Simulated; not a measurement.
# CdTe: random displacements, part 2 of 3

Aim: for CdTe, compute energies and forces of randomly disturbed cells.

DFT PBE, scalar-relativistic, plane waves, PAW. The steps go on from the part before.

### Step 10. At rms move = 0.266 Å

The COD entry's cell or inner coordinates are ideal or old and differ from later refinements, so a difference from it is no clean test against experiment.

Contents of input.yaml:

```yaml
crystal:
  lattice:
    - [6.3364648684, -0.0540061332, 0.0252524531]
    - [0.0540061332, -6.545575123, 0.0334182768]
    - [-0.0252524531, 0.0334182768, -6.4073316432]
  atoms:
    - { symbol: Cd, position: [-0.0245462227, 0.5144120007, 0.4463656055] }
    - { symbol: Cd, position: [0.5121837722, 0.0208807241, 0.5375316956] }
    - { symbol: Cd, position: [0.5134733442, 0.5004966439, -0.010262011] }
    - { symbol: Cd, position: [-0.0110391072, -0.0259146823, 0.0065256516] }
    - { symbol: Te, position: [0.7338653248, 0.7556388533, 0.7311024385] }
    - { symbol: Te, position: [0.2384103821, 0.2540515757, 0.8007319296] }
    - { symbol: Te, position: [0.2551326901, 0.712249153, 0.2619032389] }
    - { symbol: Te, position: [0.7825198164, 0.2681857315, 0.2261014514] }
basis:
  ecutwfc: 420
kpoints:
  mp_grid: { grid: [4, 4, 4] }
hamiltonian:
  xc: pbe
scf:
  occupations: { method: gaussian, width: 0.05 }
output:
  forces: true
  stress: true
  eigenvalues: true
```

On the command line:

```sh
> dft run input.yaml --threads 2 --pin off --max-ram 5120MiB --backend cpu --events-out ev --progress --plain --runs-dir out
```

Log, shortened:

```text
Warning: RAYON_NUM_THREADS=2 ignored (pool sized by the plan → 2); use --threads N
[...]
Pseudopotentials: kind: paw
Pseudopotential: Cd, paw, valence charge 20, recommended cutoff 420 eV (normal), Cd.paw
Pseudopotential: Te, paw, valence charge 16, recommended cutoff 420 eV (normal), Te.paw
Functional definition: PBE
[...]
Crystal: 8 atoms, lattice volume = 265.719 Å³
[...]
  atom   5  Te     1.27533211     1.22075617    -0.75542892
  atom   6  Te    -0.40894097     0.25146179     1.53761695
  atom   7  Te     1.47066079    -2.28379360     0.50781713
  atom   8  Te    -2.15392458     2.25979150     0.24136484
[...]
--- Stress (GPa, compression-positive) ---
        6.751608      -1.353668      -0.833239
       -1.353668       6.800849       0.931181
       -0.833239       0.931181       4.969028
  P = ⅓ Tr σ = 6.1738 GPa (61.738 kbar)
--- Band table (eV; the first three rows and the last of 36) ---
[...]
```

Run time: 42 s. Hardware: 2 threads of Intel Xeon Platinum 8259CL at 2.50GHz (Skylake/Cascade Lake), shared host; peak memory 0.95 GiB.

### Step 11. Changing settings: pseudopotentials.kind nc, pseudopotentials.accuracy standard

input.yaml, as its differences from that of step 10:

```diff
@@ -20,2 +20,3 @@
   xc: pbe
+  pseudopotentials: { kind: nc, accuracy: standard }
 scf:
@@ -24,3 +25,3 @@
   forces: true
+  eigenvalues: true
   stress: true
-  eigenvalues: true
```

On the command line:

```sh
> dft run input.yaml --threads 2 --pin off --max-ram 5120MiB --backend cpu --events-out ev --progress --plain --runs-dir out
```

Log:

```text
Warning: basis.ecutwfc = 420 eV is below the records' recommended 1387.780699 eV, and the density's cutoff is lower with it unless basis.ecutrho_ratio is high enough to keep the records' density cutoff: compare with a run at a higher cutoff
Warning: RAYON_NUM_THREADS=2 ignored (pool sized by the plan → 2); use --threads N
Engine: dft, x86_64-unknown-linux-gnu
Pseudopotentials: kind: nc
Pseudopotential: Cd, nc, valence charge 20, recommended cutoff 1387.780699 eV (normal), Cd.nc.paw (PseudoDojo's, or run here from an input of PseudoDojo's; its table is named by hamiltonian.pseudopotentials.accuracy)
Pseudopotential: Te, nc, valence charge 16, recommended cutoff 1120 eV (normal), Te.nc.paw (PseudoDojo's, or run here from an input of PseudoDojo's; its table is named by hamiltonian.pseudopotentials.accuracy)
[... 1 set-up line as earlier in the session ...]
  parameter kappa = 0.804
  parameter beta = 0.06672455060314922
  exchange = pbe_x(kappa = kappa, mu = beta*pi^2/3)
  correlation = pbe_c(beta = beta)
Crystal: 8 atoms, lattice volume = 265.719 Å³
Basis set: ecut = 420 eV, 5197 PW (Γ), exchange–correlation on 90×90×90 points (8 copies of the dense FFT grid, shifted against one another)
Bands: 87, of which v1, the nominal top of the filled ones, is band 72 counted from 1 (71 counted from 0)
[... 1 set-up line as earlier in the session ...]
Space group: P1 (ITA 1), of the structure as read, at distance tolerance 6.4e-5 Å
k-points: 36 of 64 (time reversal used)
Non-local potential: Cd, projectors of the file, l = 0: 2, l = 1: 2, l = 2: 2
Non-local potential: Te, projectors of the file, l = 0: 3, l = 1: 2, l = 2: 2, l = 3: 2
Initial density: superposition of atomic densities (chi_scale 0.1, normalization cell, long waves kept (reshape's long-wave potential 0.01 eV rms))
Initial wavefunctions: pseudopotential atomic-orbital guess
Functional: x = pbe(κ = 0.804, μ = 0.2195149727645171), c = pbe(β = 0.06672455060314922)
SCF iter   1: F=—  HF=-29986.143405 eV  |F-HF|=—  |Δ(HF+E_count)|=         —  Δρ=3.87e-1  dr2=1.23e2  ethr=3.10e-3  ⟨swp⟩=6.4  Hψ=13997  notcnv=0  defer=40
preconditioner: auto → Resta (q_TF=auto, 2.463 Å⁻¹)  ε∞=4.9  [insulator: Δε(μ)=0.671 eV  Ē_g=9.797 eV  σ=0.050 eV  W_gap=1.00  n_scr=80 (ndim 8)  ℏωp=19.3 eV  f_vac=0.146  D(μ)=0.00/eV (n_scr^D=0)  ε∞_Penn≈4.9]
SCF iter   2: F=—  HF=-29936.563760 eV  |F-HF|=—  |Δ(HF+E_count)|=    4.96e1  Δρ=1.74e-1  dr2=1.79e1  ethr=3.10e-3  ⟨swp⟩=3.0  Hψ=7784  notcnv=0  defer=338
SCF iter   3: F=—  HF=-29928.053029 eV  |F-HF|=—  |Δ(HF+E_count)|=    8.51e0  Δρ=3.16e-2  dr2=4.87e-1  ethr=3.10e-3  ⟨swp⟩=2.0  Hψ=6248  notcnv=0  defer=196
automatic band count: iteration 3 solves 83 bands in place of 87: the levels show a gap, and the empty bands left out lie too high to hold charge; the band table lists the bands solved (type scf.n_extra_bands for more)
SCF iter   4: F=—  HF=-29927.891414 eV  |F-HF|=—  |Δ(HF+E_count)|=   1.62e-1  Δρ=3.88e-3  dr2=8.35e-3  ethr=3.38e-4  ⟨swp⟩=2.0  Hψ=5241  notcnv=0  defer=196
SCF iter   5: F=—  HF=-29927.892680 eV  |F-HF|=—  |Δ(HF+E_count)|=   1.27e-3  Δρ=3.85e-4  dr2=3.95e-4  ethr=5.80e-6  ⟨swp⟩=2.0  Hψ=5383  notcnv=0  defer=196
SCF iter   6: F=—  HF=-29927.893051 eV  |F-HF|=—  |Δ(HF+E_count)|=   3.71e-4  Δρ=1.12e-4  dr2=4.47e-5  ethr=2.75e-7  ⟨swp⟩=2.0  Hψ=4020  notcnv=0  defer=196
SCF iter   7: F=—  HF=-29927.898924 eV  |F-HF|=—  |Δ(HF+E_count)|=   5.87e-3  Δρ=6.26e-5  dr2=8.35e-6  ethr=3.10e-8  ⟨swp⟩=2.0  Hψ=5488  notcnv=0  defer=196
SCF iter   8: F=—  HF=-29927.898929 eV  |F-HF|=—  |Δ(HF+E_count)|=   5.46e-6  Δρ=1.38e-5  dr2=7.10e-7  ethr=5.80e-9  ⟨swp⟩=2.0  Hψ=5139  notcnv=0  defer=196
SCF iter   9: F=-29927.898930 eV  HF=-29927.898930 eV  |F-HF|=3.03e-8  |Δ(HF+E_count)|=   9.78e-7  Δρ=5.48e-6  dr2=4.50e-8  ethr=6.94e-11  ⟨swp⟩=14.0  Hψ=15994  notcnv=0
SCF 1 converged in 9 iterations: F = -29927.898930 eV  dr2 = 4.50e-8
SCF converged after 9 iterations
Free energy (F): -29927.898930 eV
Harris-Foulkes:  -29927.898930 eV  (|F-HF|=3.03e-8)
Internal energy: -29927.898930 eV  (E = F + TS)
E sigma→0 (E₀):  -29927.898930 eV
Fermi energy:    8.748014 eV
--- Per-component energies (eV) ---
  E_band       = -3228.592904
  E_kinetic    = 11820.985831
  E_local      = -28598.290166  (includes V_loc(G=0)·N_el)
  E_nonlocal   = -2034.644997
  E_hartree    = 9693.662797
  E_xc         = -5171.618205
  E_vxc        = -3803.965996  (∫ρ·V_xc dr)
  E_ewald      = -15637.994191
  E_smearing   = -0.000000  (= −TS)
  E_closure    = -0.000000  (closes the sum)
  Σ components = -29927.898930   (vs F -29927.898930, Δ=0.00e0)
--- Forces (eV/Å), atoms counted from 1 ---
  atom   1  Cd     0.51958449    -0.28795876    -2.30759862
  atom   2  Cd    -1.03342927    -1.02189417     1.25397424
  atom   3  Cd    -0.02259364    -0.14911830     0.04667569
  atom   4  Cd     0.73744040     0.60572904    -0.12524526
  atom   5  Te     1.01934250     0.84308185    -0.43305960
  atom   6  Te    -0.28207465     0.16785071     1.58606791
  atom   7  Te     1.03998611    -2.18950245     0.22594470
  atom   8  Te    -1.97859826     2.03092678    -0.24683802
  max |Σ_I F_I| component: 8.85e-4 eV/Å
--- Stress (GPa, compression-positive) ---
        3.318569      -0.929054      -0.678811
       -0.929054       3.731826       1.089064
       -0.678811       1.089064       2.567372
  P = ⅓ Tr σ = 3.2059 GPa (32.059 kbar)
--- Band table (eV; the first three rows and the last of 36) ---
  k-point 0: bands = ["-93.2610", "-93.0608", "-93.0294", "-92.9550", "-63.0830", "-63.0640", "-63.0402", "-62.8842", "-62.8718", "-62.8507", "-62.8339", "-62.8193", "-62.8180", "-62.8079", "-62.8020", "-62.8000", "-27.7239", "-27.6533", "-27.5785", "-27.5559", "-27.5355", "-27.4949", "-27.4090", "-27.3690", "-27.3523", "-27.2615", "-27.2230", "-27.2065", "-27.1465", "-27.1242", "-26.9989", "-26.9526", "-26.8692", "-26.7681", "-26.7222", "-26.5987", "-3.6850", "-3.4140", "-3.0989", "-2.6988", "-0.6136", "-0.5199", "-0.4528", "-0.3652", "-0.3076", "-0.2623", "-0.2181", "-0.1993", "-0.1461", "-0.1281", "-0.0954", "-0.0632", "-0.0423", "-0.0224", "0.0244", "0.0560", "0.0985", "0.4233", "0.4420", "0.4770", "3.9440", "4.0759", "4.3780", "5.9093", "5.9948", "6.0516", "6.1180", "6.2163", "6.4151", "8.0056", "8.2146", "8.2733", "9.2227", "10.2951", "10.6225", "10.6960", "11.4498", "11.6102", "11.7737", "12.6988", "12.8614", "12.9137", "15.8244"]
  k-point 1: bands = ["-93.2768", "-93.0970", "-93.0349", "-92.9456", "-63.0856", "-63.0606", "-63.0440", "-62.8897", "-62.8671", "-62.8480", "-62.8357", "-62.8249", "-62.8191", "-62.8123", "-62.8050", "-62.7965", "-27.7700", "-27.6703", "-27.6150", "-27.5841", "-27.5184", "-27.4591", "-27.4299", "-27.3582", "-27.3265", "-27.2995", "-27.2419", "-27.2045", "-27.1524", "-27.0947", "-26.9662", "-26.9278", "-26.8957", "-26.8349", "-26.7857", "-26.6657", "-3.6387", "-3.4435", "-3.1014", "-2.7143", "-0.5815", "-0.5055", "-0.4430", "-0.3838", "-0.3399", "-0.2655", "-0.2379", "-0.2187", "-0.1737", "-0.1161", "-0.1083", "-0.0651", "-0.0367", "-0.0260", "0.0114", "0.0439", "0.1176", "0.2665", "0.4665", "0.4989", "4.0094", "4.2305", "4.7104", "5.7063", "5.8476", "5.8741", "5.9906", "6.3878", "6.5149", "7.2028", "7.7100", "7.8240", "10.3739", "10.6361", "11.0421", "11.3572", "11.7908", "11.8736", "12.2814", "12.6898", "13.2143", "13.4304", "15.1423"]
  k-point 2: bands = ["-93.2489", "-93.0486", "-92.9511", "-92.8658", "-63.0800", "-63.0529", "-63.0416", "-62.8792", "-62.8625", "-62.8430", "-62.8333", "-62.8197", "-62.8171", "-62.8045", "-62.7978", "-62.7898", "-27.6445", "-27.5703", "-27.5384", "-27.4706", "-27.4479", "-27.4235", "-27.3404", "-27.3349", "-27.2676", "-27.2169", "-27.1719", "-27.1179", "-27.0831", "-26.9662", "-26.9362", "-26.9083", "-26.8540", "-26.8112", "-26.7475", "-26.6074", "-3.5525", "-3.5008", "-3.1039", "-2.7195", "-0.5723", "-0.4846", "-0.3925", "-0.3845", "-0.3188", "-0.2621", "-0.2141", "-0.1765", "-0.1166", "-0.0949", "-0.0779", "-0.0584", "-0.0267", "-0.0136", "0.0598", "0.0792", "0.1497", "0.1708", "0.5511", "0.6166", "4.1066", "4.3456", "5.3658", "5.4496", "5.6595", "5.7269", "5.9610", "6.1293", "6.7819", "6.9817", "7.1813", "7.2342", "11.0504", "11.2510", "11.4689", "11.7161", "12.4769", "12.7078", "13.0746", "13.3491", "13.5394", "13.6013", "14.2338"]
  k-point 35: bands = ["-93.2168", "-93.1655", "-92.8925", "-92.8211", "-63.0806", "-63.0558", "-63.0310", "-62.8791", "-62.8674", "-62.8442", "-62.8309", "-62.8096", "-62.8082", "-62.8041", "-62.7999", "-62.7840", "-27.6910", "-27.6112", "-27.5977", "-27.5380", "-27.5086", "-27.4099", "-27.4029", "-27.2766", "-27.2652", "-27.2283", "-27.1419", "-27.0868", "-27.0523", "-27.0086", "-26.8749", "-26.8529", "-26.8376", "-26.6833", "-26.6112", "-26.5272", "-3.5206", "-3.4765", "-3.1275", "-2.7204", "-0.5840", "-0.4551", "-0.4034", "-0.3707", "-0.3220", "-0.2587", "-0.2156", "-0.1522", "-0.1275", "-0.1252", "-0.0601", "-0.0218", "-0.0178", "0.0587", "0.0814", "0.1137", "0.2490", "0.3403", "0.4429", "0.5377", "3.5203", "3.7220", "4.0027", "4.1477", "6.8305", "6.9359", "7.0703", "7.1241", "7.3702", "7.5395", "7.6294", "7.8094", "10.1337", "10.3340", "10.5460", "10.6435", "12.7021", "12.8725", "13.1308", "13.3325", "13.3813", "13.5477", "13.8957"]
```

It took 41 s on 2 threads of Intel Xeon Platinum 8259CL at 2.50GHz (Skylake/Cascade Lake), shared host; peak memory 0.82 GiB.

```
    run     ending   energy change  pressure (GPa)  gap (eV)  force (eV/Å)  cycles  time
step 10  converged               -             6.2      0.70          3.13       8  42 s
variant  converged  not comparable             3.2      0.95          2.85       9  41 s
```

A change of potentials puts the total energy on another scale; the pressure goes from 6.2 to 3.2 GPa, the gap on the mesh goes from 0.70 to 0.95 eV and the largest force goes from 3.13 to 2.85 eV/Å. The cutoff is far under what these potentials recommend, so these values carry a basis error that can be large.

### Step 12. Point rms move = 0.051 Å

Contents of input.yaml:

```yaml
crystal:
  lattice:
    - [6.4183945257, 0.0009033954, 0.0281868444]
    - [-0.0009033954, -6.4127733602, 0.0233249133]
    - [-0.0281868444, 0.0233249133, -6.3588348077]
  atoms:
    - { symbol: Cd, position: [0.000137796, 0.5002334815, 0.4998991757] }
    - { symbol: Cd, position: [0.4944753705, -0.0028073787, 0.5017416812] }
    - { symbol: Cd, position: [0.505821886, 0.4980548576, 0.0031870122] }
    - { symbol: Cd, position: [0.0040875961, -8.04537e-05, 0.0007862238] }
    - { symbol: Te, position: [0.7535020221, 0.7550810557, 0.7475385898] }
    - { symbol: Te, position: [0.2405757918, 0.2459855809, 0.7500080203] }
    - { symbol: Te, position: [0.258578983, 0.7448698531, 0.2517774152] }
    - { symbol: Te, position: [0.7428205545, 0.2586630036, 0.2450618817] }
basis:
  ecutwfc: 420
kpoints:
  mp_grid: { grid: [4, 4, 4] }
hamiltonian:
  xc: pbe
scf:
  occupations: { method: gaussian, width: 0.05 }
output:
  forces: true
  stress: true
  eigenvalues: true
```

On the command line:

```sh
> dft run input.yaml --threads 2 --pin off --max-ram 5120MiB --backend cpu --events-out ev --progress --plain --runs-dir out
```

Log, shortened:

```text
Warning: RAYON_NUM_THREADS=2 ignored (pool sized by the plan → 2); use --threads N
[...]
[... 4 set-up lines as earlier in the session ...]
[...]
Crystal: 8 atoms, lattice volume = 261.719 Å³
[...]
  atom   5  Te    -0.18264085     0.20957455    -0.10561147
  atom   6  Te     0.41633040    -0.26478517    -0.01122114
  atom   7  Te    -0.47675159    -0.03651329     0.18174181
  atom   8  Te     0.42377977     0.76300234    -0.46062978
[...]
--- Stress (GPa, compression-positive) ---
        4.671053       0.357489      -0.734234
        0.357489       4.721296      -0.010589
       -0.734234      -0.010589       4.830694
  P = ⅓ Tr σ = 4.7410 GPa (47.410 kbar)
--- Band table (eV; the first three rows and the last of 36) ---
[...]
```

Run time: 43 s. Hardware: 2 threads of Intel Xeon Platinum 8259CL at 2.50GHz (Skylake/Cascade Lake), shared host; peak memory 0.95 GiB.

### Step 13. Variant: mp_grid.grid [5, 5, 5]

input.yaml, as its differences from that of step 12:

```diff
@@ -17,3 +17,3 @@
 kpoints:
-  mp_grid: { grid: [4, 4, 4] }
+  mp_grid: { grid: [5, 5, 5] }
 hamiltonian:
@@ -24,3 +24,3 @@
   forces: true
+  eigenvalues: true
   stress: true
-  eigenvalues: true
```

On the command line:

```sh
> dft run input.yaml --threads 2 --pin off --max-ram 5120MiB --backend cpu --events-out ev --progress --plain --runs-dir out
```

Log, shortened:

```text
Warning: RAYON_NUM_THREADS=2 ignored (pool sized by the plan → 2); use --threads N
[...]
[... 4 set-up lines as earlier in the session ...]
[...]
Crystal: 8 atoms, lattice volume = 261.719 Å³
[...]
  atom   5  Te    -0.18294261     0.20988289    -0.10566764
  atom   6  Te     0.41668454    -0.26504768    -0.01123334
  atom   7  Te    -0.47715545    -0.03656410     0.18188513
  atom   8  Te     0.42390828     0.76336550    -0.46077847
[...]
--- Stress (GPa, compression-positive) ---
        4.670916       0.357813      -0.735004
        0.357813       4.721183      -0.010470
       -0.735004      -0.010470       4.830314
  P = ⅓ Tr σ = 4.7408 GPa (47.408 kbar)
--- Band table (eV; the first three rows and the last of 63) ---
[...]
```

Wall time 73 s (2 threads of Intel Xeon Platinum 8259CL at 2.50GHz (Skylake/Cascade Lake), shared host); peak memory 1.3 GiB.

```
    run     ending  energy change  pressure (GPa)  gap (eV)  force (eV/Å)  cycles  time
step 12  converged              0             4.7      0.86          0.99       8  43 s
variant  converged  -0.5 meV/atom             4.7      0.86          0.99       8  73 s
```

Changing the k-point mesh moves the energy by -0.5 meV/atom. The energy is not variational in the mesh, so the sign tells nothing. Cost: 73 s against 43 s.

### Step 14. At rms move = 0.085 Å

Contents of input.yaml:

```yaml
crystal:
  lattice:
    - [6.5520424602, -0.0704500421, -0.235100581]
    - [0.0704500421, -6.9609547611, -0.1106906009]
    - [0.235100581, -0.1106906009, -6.4141138918]
  atoms:
    - { symbol: Cd, position: [0.0134331278, 0.4959937292, 0.4921827427] }
    - { symbol: Cd, position: [0.4991970352, 0.0054272666, 0.5031563114] }
    - { symbol: Cd, position: [0.4897898724, 0.501113546, 0.0025093323] }
    - { symbol: Cd, position: [0.0066665984, -0.0096143996, 0.006036117] }
    - { symbol: Te, position: [0.7490486846, 0.764349736, 0.7589096851] }
    - { symbol: Te, position: [0.2476217482, 0.2480164834, 0.731944468] }
    - { symbol: Te, position: [0.2453127003, 0.7418412554, 0.2461788161] }
    - { symbol: Te, position: [0.7489302331, 0.2528723831, 0.2590825274] }
basis:
  ecutwfc: 420
kpoints:
  mp_grid: { grid: [4, 4, 4] }
hamiltonian:
  xc: pbe
scf:
  occupations: { method: gaussian, width: 0.05 }
output:
  forces: true
  stress: true
  eigenvalues: true
```

On the command line:

```sh
> dft run input.yaml --threads 2 --pin off --max-ram 5120MiB --backend cpu --events-out ev --progress --plain --runs-dir out
```

Log, shortened:

```text
[...]
SCF converged after 8 iterations
Free energy (F): -60940.905886 eV
[...]
E sigma→0 (E₀):  -60940.905886 eV
Entropy (-TS):   -0.000000 eV (-0.000 meV/atom)
Fermi energy:    6.911895 eV
[...]
--- Forces (eV/Å), atoms counted from 1 ---
  atom   1  Cd    -0.83954567     0.12397502    -0.31307275
  atom   2  Cd     0.13465820     0.66243248     0.16659799
  atom   3  Cd     0.35383043     0.48105474     0.36277415
[...]
  atom   5  Te     0.12787068     0.33377306     0.23805648
  atom   6  Te    -0.08702630    -0.29923767    -0.88139229
  atom   7  Te     0.37355218    -0.79519272    -0.18877422
  atom   8  Te     0.25243984    -0.26734301     0.46379662
[...]
--- Stress (GPa, compression-positive) ---
        0.625909       0.598041       2.036384
        0.598041      -0.534443      -1.062287
        2.036384      -1.062287       0.812746
  P = ⅓ Tr σ = 0.3014 GPa (3.014 kbar)
--- Band table (eV; the first three rows and the last of 36) ---
[...]
```

Run time: 38 s. Hardware: 2 threads of Intel Xeon Platinum 8259CL at 2.50GHz (Skylake/Cascade Lake), shared host; peak memory 0.97 GiB.

[end of part 2 of 3]
